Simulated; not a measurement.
# PdPtSe2: a trial structure relaxed, part 2 of 3

Aim: relax a trial structure of PdPtSe2 and see where it ends.

DFT PBE, scalar-relativistic, plane waves, PAW.

## (4) Rough relaxation on the coarse mesh

input.yaml

```yaml
crystal:
  lattice:
    - [3.82846767, 0.0, 0.0]
    - [0.0, 3.82846767, 0.0]
    - [0.0, 0.0, 5.40419851]
  atoms:
    - { symbol: Pd, position: [0.0, 0.0, 0.0] }
    - { symbol: Pt, position: [0.5, 0.5, 0.5] }
    - { symbol: Se, position: [0.0, 0.0, 0.5] }
    - { symbol: Se, position: [0.5, 0.5, 0.0] }
basis:
  ecutwfc: 420
kpoints:
  mp_grid: { grid: [4, 4, 4] }
hamiltonian:
  xc: pbe
scf:
  occupations: { method: gaussian, width: 0.1 }
  lower_state_search: "off"
output:
  forces: true
  stress: true
  eigenvalues: true
relax:
  adjacent_minimum: "off"
  f_tol: 0.04
  max_steps: 70
  cell: { stress_tol: 0.4 }
```

The run is started by

```bash
$ dft run input.yaml --threads 1 --pin off --max-ram 2560MiB --backend cpu --events-out ev --progress --plain --runs-dir out
```

What it wrote:

```text
Warning: RAYON_NUM_THREADS=1 ignored (pool sized by the plan → 1); use --threads N
Engine: dft, aarch64-unknown-linux-gnu
Pseudopotentials: kind: paw
Pseudopotential: Pd, paw, valence charge 18, recommended cutoff 420 eV (normal), Pd.paw
Pseudopotential: Pt, paw, valence charge 18, recommended cutoff 420 eV (normal), Pt.paw
Pseudopotential: Se, paw, valence charge 16, recommended cutoff 420 eV (normal), Se.paw
Functional definition: PBE
  parameter kappa = 0.804
  parameter beta = 0.06672455060314922
  exchange = pbe_x(kappa = kappa, mu = beta*pi^2/3)
  correlation = pbe_c(beta = beta)
Crystal: 4 atoms, lattice volume = 79.210 Å³
Basis set: ecut = 420 eV, 1523 PW (Γ), exchange–correlation on 54×54×80 points (8 copies of the dense FFT grid, shifted against one another)
Bands: 41, of which v1, the nominal top of the filled ones, is band 34 counted from 1 (33 counted from 0)
Symmetry: 16 space group operations
Space group: P4/mmm (ITA 123), of the structure as read, at distance tolerance 4.3e-5 Å
k-points: 18 of 64
Non-local potential: Pd, projectors of the file, l = 0: 2, l = 1: 2, l = 2: 2, l = 3: 1
Non-local potential: Pt, projectors of the file, l = 0: 3, l = 1: 2, l = 2: 2, l = 3: 1
Non-local potential: Se, projectors of the file, l = 0: 2, l = 1: 2, l = 2: 3, l = 3: 1
PAW form: soft (Blöchl's): semilocal exchange-correlation on the pseudo side does not see the compensation charge
PAW one-centre angular grid: Pd, 590 points (default); XC on 64 Gauss nodes
PAW one-centre angular grid: Pt, 590 points (default); XC on 64 Gauss nodes
PAW one-centre angular grid: Se, 590 points (default); XC on 64 Gauss nodes
Initial density: superposition of atomic densities (neutral atoms: chi_scale 0, normalization atom), corrected by the library's trained network
Initial wavefunctions: pseudopotential atomic-orbital guess
Functional: x = pbe(κ = 0.804, μ = 0.2195149727645171), c = pbe(β = 0.06672455060314922)
SCF iter   1: F=—  HF=-30434.286759 eV  |F-HF|=—  |Δ(HF+E_count)|=         —  Δρ=1.71e-2  dr2=5.05e-1  ethr=1.77e-3  ⟨swp⟩=5.3  Hψ=2647  notcnv=0  defer=2
preconditioner: auto → Kerker (q_TF=auto, 2.660 Å⁻¹)  [metal: Δε(μ)=0.041 eV  Ē_g=8.894 eV  σ=0.100 eV  W_gap=0.22  n_scr=28 (ndim 8)  ℏωp=23.6 eV  f_vac=0.009  D(μ)=3.58/eV (n_scr^D=36)]
SCF iter   2: F=—  HF=-30434.249662 eV  |F-HF|=—  |Δ(HF+E_count)|=   3.71e-2  Δρ=5.93e-3  dr2=9.76e-2  ethr=7.43e-4  ⟨swp⟩=1.0  Hψ=882  notcnv=0  defer=3
SCF iter   3: F=—  HF=-30434.241553 eV  |F-HF|=—  |Δ(HF+E_count)|=   8.11e-3  Δρ=3.19e-3  dr2=4.12e-3  ethr=1.43e-4  ⟨swp⟩=1.0  Hψ=711  notcnv=0  defer=3
SCF iter   4: F=—  HF=-30434.241221 eV  |F-HF|=—  |Δ(HF+E_count)|=   3.32e-4  Δρ=2.16e-3  dr2=9.31e-3  ethr=6.05e-6  ⟨swp⟩=2.0  Hψ=1288  notcnv=0  defer=3
SCF iter   5: F=—  HF=-30434.240591 eV  |F-HF|=—  |Δ(HF+E_count)|=   6.30e-4  Δρ=2.78e-4  dr2=1.70e-4  ethr=6.05e-6  ⟨swp⟩=1.0  Hψ=711  notcnv=0  defer=3
SCF iter   6: F=—  HF=-30434.240589 eV  |F-HF|=—  |Δ(HF+E_count)|=   1.72e-6  Δρ=2.59e-4  dr2=7.97e-5  ethr=2.49e-7  ⟨swp⟩=2.6  Hψ=1221  notcnv=0  defer=3
SCF iter   7: F=—  HF=-30434.240615 eV  |F-HF|=—  |Δ(HF+E_count)|=   2.62e-5  Δρ=5.12e-5  dr2=2.13e-6  ethr=1.17e-7  ⟨swp⟩=1.0  Hψ=716  notcnv=0  defer=5
SCF iter   8: F=—  HF=-30434.240616 eV  |F-HF|=—  |Δ(HF+E_count)|=   3.63e-7  Δρ=2.04e-5  dr2=4.25e-7  ethr=3.13e-9  ⟨swp⟩=2.1  Hψ=1098  notcnv=0  defer=5
SCF iter   9: F=-30434.240616 eV  HF=-30434.240616 eV  |F-HF|=1.75e-8  |Δ(HF+E_count)|=   8.43e-8  Δρ=5.31e-6  dr2=3.82e-8  ethr=1.47e-10  ⟨swp⟩=7.6  Hψ=3019  notcnv=0
SCF 1 converged in 9 iterations: F = -30434.240616 eV  dr2 = 3.82e-8
relax step   1: F+E_penalty+E_count = -30434.24061571 eV  Δ(F+E_penalty+E_count) = +0.000e0 eV  max|allowed force component| = 7.573e-29 eV/Å  Δτ_max = 0.0000 Å  P = -6.082 GPa  Ω = 79.210 Å³  (9 SCF iters, dr2 threshold 1.00e-7 eV, accepted)
Crystal: 4 atoms, lattice volume = 70.689 Å³
Basis set: ecut = 420 eV, 1401 PW (Γ), exchange–correlation on 54×54×80 points (8 copies of the dense FFT grid, shifted against one another)
Initial density: handed on by an earlier stage of this run
Initial wavefunctions: those handed on with the density
iter 1 solved again at ethr=1.62e-4 eV; its pass at ethr=3.10e-3 eV (dr2=1.10e-1 eV) is discarded
SCF iter   1: F=—  HF=-30434.279589 eV  |F-HF|=—  |Δ(HF+E_count)|=         —  Δρ=1.09e-2  dr2=1.13e-1  ethr=1.62e-4  ⟨swp⟩=1.1  Hψ=3210  notcnv=0
preconditioner: auto → Kerker (q_TF=auto, 2.711 Å⁻¹)  [metal: Δε(μ)=0.051 eV  Ē_g=9.621 eV  σ=0.100 eV  W_gap=0.28  n_scr=28 (ndim 8)  ℏωp=25.0 eV  f_vac=0.000  D(μ)=7.41/eV (n_scr^D=98)]
SCF iter   2: F=—  HF=-30434.269270 eV  |F-HF|=—  |Δ(HF+E_count)|=   1.03e-2  Δρ=4.87e-3  dr2=2.54e-2  ethr=1.62e-4  ⟨swp⟩=1.0  Hψ=738  notcnv=0
SCF iter   3: F=—  HF=-30434.266055 eV  |F-HF|=—  |Δ(HF+E_count)|=   3.22e-3  Δρ=1.38e-3  dr2=2.23e-3  ethr=3.74e-5  ⟨swp⟩=1.2  Hψ=741  notcnv=0
SCF iter   4: F=—  HF=-30434.265789 eV  |F-HF|=—  |Δ(HF+E_count)|=   2.66e-4  Δρ=3.10e-4  dr2=6.47e-5  ethr=3.28e-6  ⟨swp⟩=2.1  Hψ=998  notcnv=0
SCF iter   5: F=—  HF=-30434.265801 eV  |F-HF|=—  |Δ(HF+E_count)|=   1.15e-5  Δρ=1.30e-4  dr2=9.58e-6  ethr=9.51e-8  ⟨swp⟩=2.1  Hψ=1116  notcnv=0
SCF iter   6: F=—  HF=-30434.265800 eV  |F-HF|=—  |Δ(HF+E_count)|=   6.29e-7  Δρ=4.17e-5  dr2=1.12e-6  ethr=1.41e-8  ⟨swp⟩=2.0  Hψ=1196  notcnv=0
SCF iter   7: F=-30434.265801 eV  HF=-30434.265801 eV  |F-HF|=2.87e-8  |Δ(HF+E_count)|=   3.86e-7  Δρ=1.08e-5  dr2=8.94e-8  ethr=5.88e-10  ⟨swp⟩=5.3  Hψ=2883  notcnv=0
SCF 2 converged in 7 iterations: F = -30434.265801 eV  dr2 = 8.94e-8
relax step   2: F+E_penalty+E_count = -30434.26580059 eV  Δ(F+E_penalty+E_count) = -2.518e-2 eV  max|allowed force component| = 7.767e-28 eV/Å  Δτ_max = 0.0000 Å  P = +6.910 GPa  Ω = 70.689 Å³  energy of the carried Pulay correction = +1.959e-3 eV  (7 SCF iters, dr2 threshold 4.00e-7 eV, accepted)
Crystal: 4 atoms, lattice volume = 74.916 Å³
Basis set: ecut = 420 eV, 1465 PW (Γ), exchange–correlation on 54×54×80 points (8 copies of the dense FFT grid, shifted against one another)
iter 1 solved again at ethr=3.74e-5 eV; its pass at ethr=3.10e-3 eV (dr2=2.54e-2 eV) is discarded
SCF iter   1: F=—  HF=-30434.345329 eV  |F-HF|=—  |Δ(HF+E_count)|=         —  Δρ=4.92e-3  dr2=2.64e-2  ethr=3.74e-5  ⟨swp⟩=1.3  Hψ=3180  notcnv=0
preconditioner: auto → Kerker (q_TF=auto, 2.685 Å⁻¹)  [metal: Δε(μ)=0.015 eV  Ē_g=9.246 eV  σ=0.100 eV  W_gap=0.08  n_scr=28 (ndim 8)  ℏωp=24.3 eV  f_vac=0.004  D(μ)=6.81/eV (n_scr^D=90)]
SCF iter   2: F=—  HF=-30434.342598 eV  |F-HF|=—  |Δ(HF+E_count)|=   2.73e-3  Δρ=2.45e-3  dr2=6.79e-3  ethr=3.74e-5  ⟨swp⟩=1.0  Hψ=738  notcnv=0
SCF iter   3: F=—  HF=-30434.341613 eV  |F-HF|=—  |Δ(HF+E_count)|=   9.85e-4  Δρ=6.35e-4  dr2=4.94e-4  ethr=9.99e-6  ⟨swp⟩=1.4  Hψ=790  notcnv=0
SCF iter   4: F=—  HF=-30434.341553 eV  |F-HF|=—  |Δ(HF+E_count)|=   6.00e-5  Δρ=1.65e-4  dr2=1.48e-5  ethr=7.26e-7  ⟨swp⟩=2.1  Hψ=1015  notcnv=0
SCF iter   5: F=—  HF=-30434.341563 eV  |F-HF|=—  |Δ(HF+E_count)|=   9.69e-6  Δρ=6.78e-5  dr2=3.66e-6  ethr=2.17e-8  ⟨swp⟩=2.0  Hψ=1120  notcnv=0
SCF iter   6: F=-30434.341563 eV  HF=-30434.341563 eV  |F-HF|=1.53e-7  |Δ(HF+E_count)|=   8.50e-8  Δρ=2.40e-5  dr2=3.98e-7  ethr=5.88e-10  ⟨swp⟩=2.9  Hψ=2865  notcnv=0
SCF 3 converged in 6 iterations: F = -30434.341563 eV  dr2 = 3.98e-7
relax step   3: F+E_penalty+E_count = -30434.34156313 eV  Δ(F+E_penalty+E_count) = -7.576e-2 eV  max|allowed force component| = 1.165e-28 eV/Å  Δτ_max = 0.0000 Å  P = -0.636 GPa  Ω = 74.916 Å³  energy of the carried Pulay correction = +9.614e-4 eV  (6 SCF iters, dr2 threshold 4.00e-7 eV, accepted)
Crystal: 4 atoms, lattice volume = 74.533 Å³
iter 1 solved again at ethr=3.61e-6 eV; its pass at ethr=3.10e-3 eV (dr2=2.46e-3 eV) is discarded
SCF iter   1: F=—  HF=-30434.344595 eV  |F-HF|=—  |Δ(HF+E_count)|=         —  Δρ=1.81e-3  dr2=2.10e-3  ethr=3.61e-6  ⟨swp⟩=2.0  Hψ=3048  notcnv=0
preconditioner: auto → Kerker (q_TF=auto, 2.687 Å⁻¹)  [metal: Δε(μ)=0.037 eV  Ē_g=9.285 eV  σ=0.100 eV  W_gap=0.20  n_scr=28 (ndim 8)  ℏωp=24.3 eV  f_vac=0.002  D(μ)=7.33/eV (n_scr^D=98)]
SCF iter   2: F=—  HF=-30434.344403 eV  |F-HF|=—  |Δ(HF+E_count)|=   1.92e-4  Δρ=5.00e-4  dr2=2.06e-4  ethr=3.09e-6  ⟨swp⟩=1.0  Hψ=738  notcnv=0
SCF iter   3: F=—  HF=-30434.344394 eV  |F-HF|=—  |Δ(HF+E_count)|=   8.91e-6  Δρ=1.51e-4  dr2=2.12e-5  ethr=3.02e-7  ⟨swp⟩=1.0  Hψ=738  notcnv=0
SCF iter   4: F=—  HF=-30434.344392 eV  |F-HF|=—  |Δ(HF+E_count)|=   2.40e-6  Δρ=3.84e-5  dr2=7.06e-7  ethr=3.11e-8  ⟨swp⟩=1.8  Hψ=920  notcnv=0
iter 5 did not close the SCF: its close was put off for the readings that it lacked (scf_convergence_deferred on its scf_iter line)
SCF iter   5: F=-30434.344391 eV  HF=-30434.344391 eV  |F-HF|=1.40e-7  |Δ(HF+E_count)|=   3.86e-7  Δρ=1.19e-5  dr2=1.75e-7  ethr=1.04e-9  ⟨swp⟩=2.0  Hψ=1300  notcnv=0
SCF iter   6: F=-30434.344391 eV  HF=-30434.344391 eV  |F-HF|=2.77e-8  |Δ(HF+E_count)|=   3.07e-8  Δρ=6.58e-6  dr2=4.66e-8  ethr=2.57e-10  ⟨swp⟩=2.3  Hψ=2647  notcnv=0
SCF 4 converged in 6 iterations: F = -30434.344391 eV  dr2 = 4.66e-8
relax step   4: F+E_penalty+E_count = -30434.34439111 eV  Δ(F+E_penalty+E_count) = -2.828e-3 eV  max|allowed force component| = 1.538e-29 eV/Å  Δτ_max = 0.0000 Å  P = -0.048 GPa  Ω = 74.533 Å³  energy of the carried Pulay correction = +1.051e-3 eV  (6 SCF iters, dr2 threshold 4.00e-7 eV, accepted)
Crystal: 4 atoms, lattice volume = 74.502 Å³
iter 1 solved again at ethr=1.66e-5 eV; its pass at ethr=3.10e-3 eV (dr2=1.13e-2 eV) is discarded
SCF iter   1: F=—  HF=-30434.348620 eV  |F-HF|=—  |Δ(HF+E_count)|=         —  Δρ=4.21e-3  dr2=1.12e-2  ethr=1.66e-5  ⟨swp⟩=1.6  Hψ=3095  notcnv=0
preconditioner: auto → Kerker (q_TF=auto, 2.687 Å⁻¹)  [metal: Δε(μ)=0.030 eV  Ē_g=9.292 eV  σ=0.100 eV  W_gap=0.17  n_scr=28 (ndim 8)  ℏωp=24.3 eV  f_vac=0.002  D(μ)=6.66/eV (n_scr^D=90)]
SCF iter   2: F=—  HF=-30434.347652 eV  |F-HF|=—  |Δ(HF+E_count)|=   9.68e-4  Δρ=1.15e-3  dr2=1.01e-3  ethr=1.65e-5  ⟨swp⟩=1.0  Hψ=738  notcnv=0
SCF iter   3: F=—  HF=-30434.347547 eV  |F-HF|=—  |Δ(HF+E_count)|=   1.05e-4  Δρ=3.02e-4  dr2=6.68e-5  ethr=1.49e-6  ⟨swp⟩=1.0  Hψ=738  notcnv=0
SCF iter   4: F=—  HF=-30434.347559 eV  |F-HF|=—  |Δ(HF+E_count)|=   1.19e-5  Δρ=7.03e-5  dr2=4.23e-6  ethr=9.82e-8  ⟨swp⟩=1.8  Hψ=820  notcnv=0
SCF iter   5: F=—  HF=-30434.347558 eV  |F-HF|=—  |Δ(HF+E_count)|=   1.22e-6  Δρ=2.42e-5  dr2=1.38e-6  ethr=6.21e-9  ⟨swp⟩=2.0  Hψ=1230  notcnv=0
SCF iter   6: F=-30434.347558 eV  HF=-30434.347558 eV  |F-HF|=1.48e-7  |Δ(HF+E_count)|=   2.48e-7  Δρ=1.49e-5  dr2=2.49e-7  ethr=5.88e-10  ⟨swp⟩=3.1  Hψ=2940  notcnv=0
the search or the solves at the SCF's close seem to have found levels that the self-consistency loop had missed (the run counts 2). By its estimate they hold under 1e-12 electrons; where the run keeps them, the occupations were computed again with them
SCF 5 converged in 6 iterations: F = -30434.347558 eV  dr2 = 2.49e-7
relax step   5: F+E_penalty+E_count = -30434.34755757 eV  Δ(F+E_penalty+E_count) = -3.166e-3 eV  max|allowed force component| = 5.128e-30 eV/Å  Δτ_max = 0.0000 Å  P = +0.041 GPa  Ω = 74.502 Å³  energy of the carried Pulay correction = +1.061e-3 eV  (6 SCF iters, dr2 threshold 4.00e-7 eV, accepted)
Basis set: ecut = 420 eV, 1465 PW (Γ), exchange–correlation on 54×54×72 points (8 copies of the dense FFT grid, shifted against one another)
Initial wavefunctions: pseudopotential atomic-orbital guess (no wavefunctions were taken with the density)
iter 1 solved again at ethr=4.78e-8 eV; its pass at ethr=3.10e-3 eV (dr2=3.25e-5 eV) is discarded
SCF iter   1: F=—  HF=-30434.346214 eV  |F-HF|=—  |Δ(HF+E_count)|=         —  Δρ=1.49e-4  dr2=3.00e-6  ethr=4.78e-8  ⟨swp⟩=3.0  Hψ=4306  notcnv=0
preconditioner: auto → Kerker (q_TF=auto, 2.687 Å⁻¹)  [metal: Δε(μ)=0.039 eV  Ē_g=9.293 eV  σ=0.100 eV  W_gap=0.22  n_scr=28 (ndim 8)  ℏωp=24.3 eV  f_vac=0.002  D(μ)=6.62/eV (n_scr^D=90)]
SCF iter   2: F=—  HF=-30434.346195 eV  |F-HF|=—  |Δ(HF+E_count)|=   1.96e-5  Δρ=7.58e-5  dr2=8.40e-7  ethr=4.41e-9  ⟨swp⟩=2.0  Hψ=1262  notcnv=0
SCF iter   3: F=—  HF=-30434.346195 eV  |F-HF|=—  |Δ(HF+E_count)|=   5.30e-7  Δρ=1.42e-5  dr2=6.17e-8  ethr=1.24e-9  ⟨swp⟩=2.1  Hψ=1339  notcnv=0
SCF iter   4: F=—  HF=-30434.346195 eV  |F-HF|=—  |Δ(HF+E_count)|=   1.99e-8  Δρ=2.43e-6  dr2=7.30e-9  ethr=9.07e-11  ⟨swp⟩=2.0  Hψ=1147  notcnv=0
SCF iter   5: F=—  HF=-30434.346195 eV  |F-HF|=—  |Δ(HF+E_count)|=  5.06e-10  Δρ=1.26e-6  dr2=2.56e-9  ethr=1.07e-11  ⟨swp⟩=2.0  Hψ=918  notcnv=0
SCF iter   6: F=-30434.346195 eV  HF=-30434.346195 eV  |F-HF|=3.64e-11  |Δ(HF+E_count)|=  1.09e-11  Δρ=4.65e-7  dr2=9.10e-11  ethr=3.76e-12  ⟨swp⟩=3.4  Hψ=2068  notcnv=0
SCF 6 converged in 6 iterations: F = -30434.346195 eV  dr2 = 9.10e-11
relax step   6: F+E_penalty+E_count = -30434.34619531 eV  Δ(F+E_penalty+E_count) = +1.362e-3 eV  max|allowed force component| = 4.339e-30 eV/Å  Δτ_max = 0.0000 Å  P = +0.053 GPa  Ω = 74.502 Å³  stress off target by 1.95e-1 GPa  SCF on the basis re-selected at this cell (its energy is not comparable with the rows above)  (6 SCF iters)
basis re-selected at this cell: Δ(F+E_penalty+E_count) = +1.362e-3 eV, ΔP = +0.013 GPa vs the last step (what re-selecting the basis moved, of the pressure what is left beyond the Pulay correction that the steps carried, after the strain that the cell walked since its last selection, with what the two solves' SCF thresholds leave and, on support functions, any second-order correction that the steps lacked; it is no measure of the basis error at this ecutwfc). The dense FFT grid was sized anew with the basis: this SCF ran on 27×27×36 points, the steps before it on 27×27×40, so part of this shift can come from that change (see relax.cell in the input reference). This SCF's stress stands 1.95e-1 GPa from its target on what of the cell is left free (relax.cell.stress_tol is 4.00e-1 GPa) and its largest allowed force component is 4.34e-30 eV/Å (relax.f_tol is 4.00e-2 eV/Å): within both
SCF converged after 6 iterations
Free energy (F): -30434.346195 eV
Harris-Foulkes:  -30434.346195 eV  (|F-HF|=3.64e-11)
Internal energy: -30434.313085 eV  (E = F + TS)
E sigma→0 (E₀):  -30434.329640 eV
Entropy (-TS):   -0.033110 eV (-8.277 meV/atom)
Fermi energy:    14.705793 eV
--- Per-component energies (eV) ---
  E_band       = -1096.270444
  E_kinetic    = 1388.504257
  E_local      = -8102.095077  (includes V_loc(G=0)·N_el)
  E_nonlocal   = -767.315281
  E_hartree    = 3641.041218
  E_xc         = -637.426057
  E_vxc        = -709.031760  (∫ρ·V_xc dr)
  E_paw        = -17031.740130  (= ΣΔE_a)
  E_vpaw       = -188.413923  (= ΣTr[D̂ρ^β])
  E_aug_tail   = -0.000792  (compensation charges beyond the density's cutoff)
  E_ewald      = -8925.281223
  E_smearing   = -0.033110  (= −TS)
  E_closure    = 0.000000  (closes the sum)
  Σ components = -30434.346195   (vs F -30434.346195, Δ=0.00e0)
--- Forces (eV/Å), atoms counted from 1 ---
  atom   1  Pd     0.00000000     0.00000000     0.00000000
  atom   2  Pt     0.00000000     0.00000000     0.00000000
  atom   3  Se    -0.00000000    -0.00000000     0.00000000
  atom   4  Se     0.00000000     0.00000000     0.00000000
  max |Σ_I F_I| component: 1.58e-30 eV/Å
--- Stress (GPa, compression-positive) ---
        0.177630       0.000000       0.000000
        0.000000       0.177630       0.000000
        0.000000       0.000000      -0.194786
  P = ⅓ Tr σ = 0.0535 GPa (0.535 kbar)
--- Band table (eV; the first three rows and the last of 18) ---
  k-point 0: bands = ["-83.4840", "-69.5040", "-37.8114", "-37.7065", "-37.7065", "-35.3699", "-35.2075", "-35.2075", "-34.0067", "-34.0056", "-33.9662", "-33.9662", "-33.9571", "-33.7836", "-33.7633", "-33.7633", "-33.7181", "-33.7161", "-0.2466", "1.1287", "9.2735", "10.8726", "11.5644", "11.5644", "11.5876", "11.6212", "11.6257", "11.6257", "11.8657", "12.2215", "12.7518", "12.7518", "13.3104", "13.3619", "13.4597", "13.4597", "15.0394", "17.1150", "22.4378", "24.7423", "25.7450"]
  k-point 1: bands = ["-83.4840", "-69.5040", "-37.8121", "-37.7065", "-37.7065", "-35.3718", "-35.2075", "-35.2075", "-34.0067", "-34.0056", "-33.9661", "-33.9661", "-33.9550", "-33.7824", "-33.7633", "-33.7633", "-33.7181", "-33.7161", "-0.0244", "1.0111", "8.7254", "10.2791", "10.9601", "11.3060", "11.3060", "11.4094", "11.4094", "11.6667", "11.7595", "12.1701", "13.2015", "13.2015", "13.5236", "13.7382", "13.7382", "14.0380", "16.3364", "18.7893", "22.4888", "23.8039", "24.7733"]
  k-point 2: bands = ["-83.4840", "-69.5040", "-37.8129", "-37.7065", "-37.7065", "-35.3737", "-35.2076", "-35.2076", "-34.0067", "-34.0056", "-33.9660", "-33.9660", "-33.9528", "-33.7813", "-33.7633", "-33.7633", "-33.7181", "-33.7161", "0.3568", "0.7291", "8.5515", "9.1815", "11.0795", "11.1185", "11.1185", "11.2512", "11.2512", "11.6215", "11.7240", "12.1070", "13.6003", "13.6003", "13.7406", "13.9511", "13.9511", "14.0976", "19.3968", "19.9923", "22.5745", "22.7749", "22.9677"]
  k-point 17: bands = ["-83.4839", "-69.5037", "-37.8121", "-37.7115", "-37.7115", "-35.3731", "-35.2119", "-35.2119", "-34.0069", "-34.0046", "-33.9661", "-33.9661", "-33.9525", "-33.7810", "-33.7634", "-33.7634", "-33.7183", "-33.7152", "1.1068", "1.3968", "8.7886", "9.5072", "9.6081", "9.6081", "9.6657", "9.6657", "12.7384", "12.8418", "12.8739", "12.8934", "12.8934", "13.0104", "13.0104", "13.0855", "13.0966", "13.6058", "20.1667", "20.8538", "22.6341", "22.9635", "22.9984"]
--- Relaxed structure (5 steps of the walk, 5 accepted, 1 SCFs on fresh bases) ---
  F+E_penalty+E_count = -30434.34619531 eV   max|allowed force component| = 4.339e-30 eV/Å   (the final SCF, on the basis selected at the relaxed cell)
  cell:  # Å, volume = 74.5020 Å³
    - [3.784408099298805, 1.82417845149682e-34, 0.0]
    - [1.82417845149682e-34, 3.784408099298805, 0.0]
    - [0.0, 0.0, 5.20202052009536]
  atoms:
    - { symbol: Pd, position: [1.3165893539662487e-35, -6.877705580420701e-36, 0.0] }
    - { symbol: Pt, position: [0.5, 0.5, 0.5] }
    - { symbol: Se, position: [-6.288187959241784e-36, 1.1790352423578344e-35, 0.5] }
    - { symbol: Se, position: [0.5, 0.5, 0.0] }
```


The steps of the relaxation:

| step | energy from step 1 (eV/cell) | largest force component (eV/Å) | pressure (GPa) | volume (Å³) |
| --- | --- | --- | --- | --- |
| 1 | 0.0000 | 0.0000 | -6.08 | 79.21 |
| 2 | -0.0252 | 0.0000 | 6.91 | 70.69 |
| 3 | -0.1009 | 0.0000 | -0.64 | 74.92 |
| 4 | -0.1038 | 0.0000 | -0.05 | 74.53 |
| 5 | -0.1069 | 0.0000 | 0.04 | 74.50 |
| 6 | -0.1056 | 0.0000 | 0.05 | 74.50 |

Step 1 is the start. Step 6 repeats the geometry before it on a plane-wave basis chosen anew for that cell, so its energy need not be comparable with the rows above.

|  | before | after | change |
| --- | --- | --- | --- |
| a (Å) | 3.828 | 3.784 | -1.2 % |
| b (Å) | 3.828 | 3.784 | -1.2 % |
| c (Å) | 5.404 | 5.202 | -3.7 % |
| volume (Å³/atom) | 19.80 | 18.63 | -5.9 % |
| shortest distance (Å) | 2.702 | 2.601 | -3.7 % |
| space group (0.01 Å) | P4/mmm | P4/mmm | same |

The run keeps the 16 symmetry operations of the start, so it could not have lowered the symmetry.

(Part 2 of 3 ends here.)

Wall-clock times with 4 atoms in the input, where recorded: PBE single point (3 runs), 3.8 to 17 s each; PBE cell relaxation (2 runs), 23 s to 2.7 min each. They ran on one thread of Arm Neoverse V2. The times give a sense of scale, and aren't a controlled comparison. The hosts were shared, and the program was a development build.
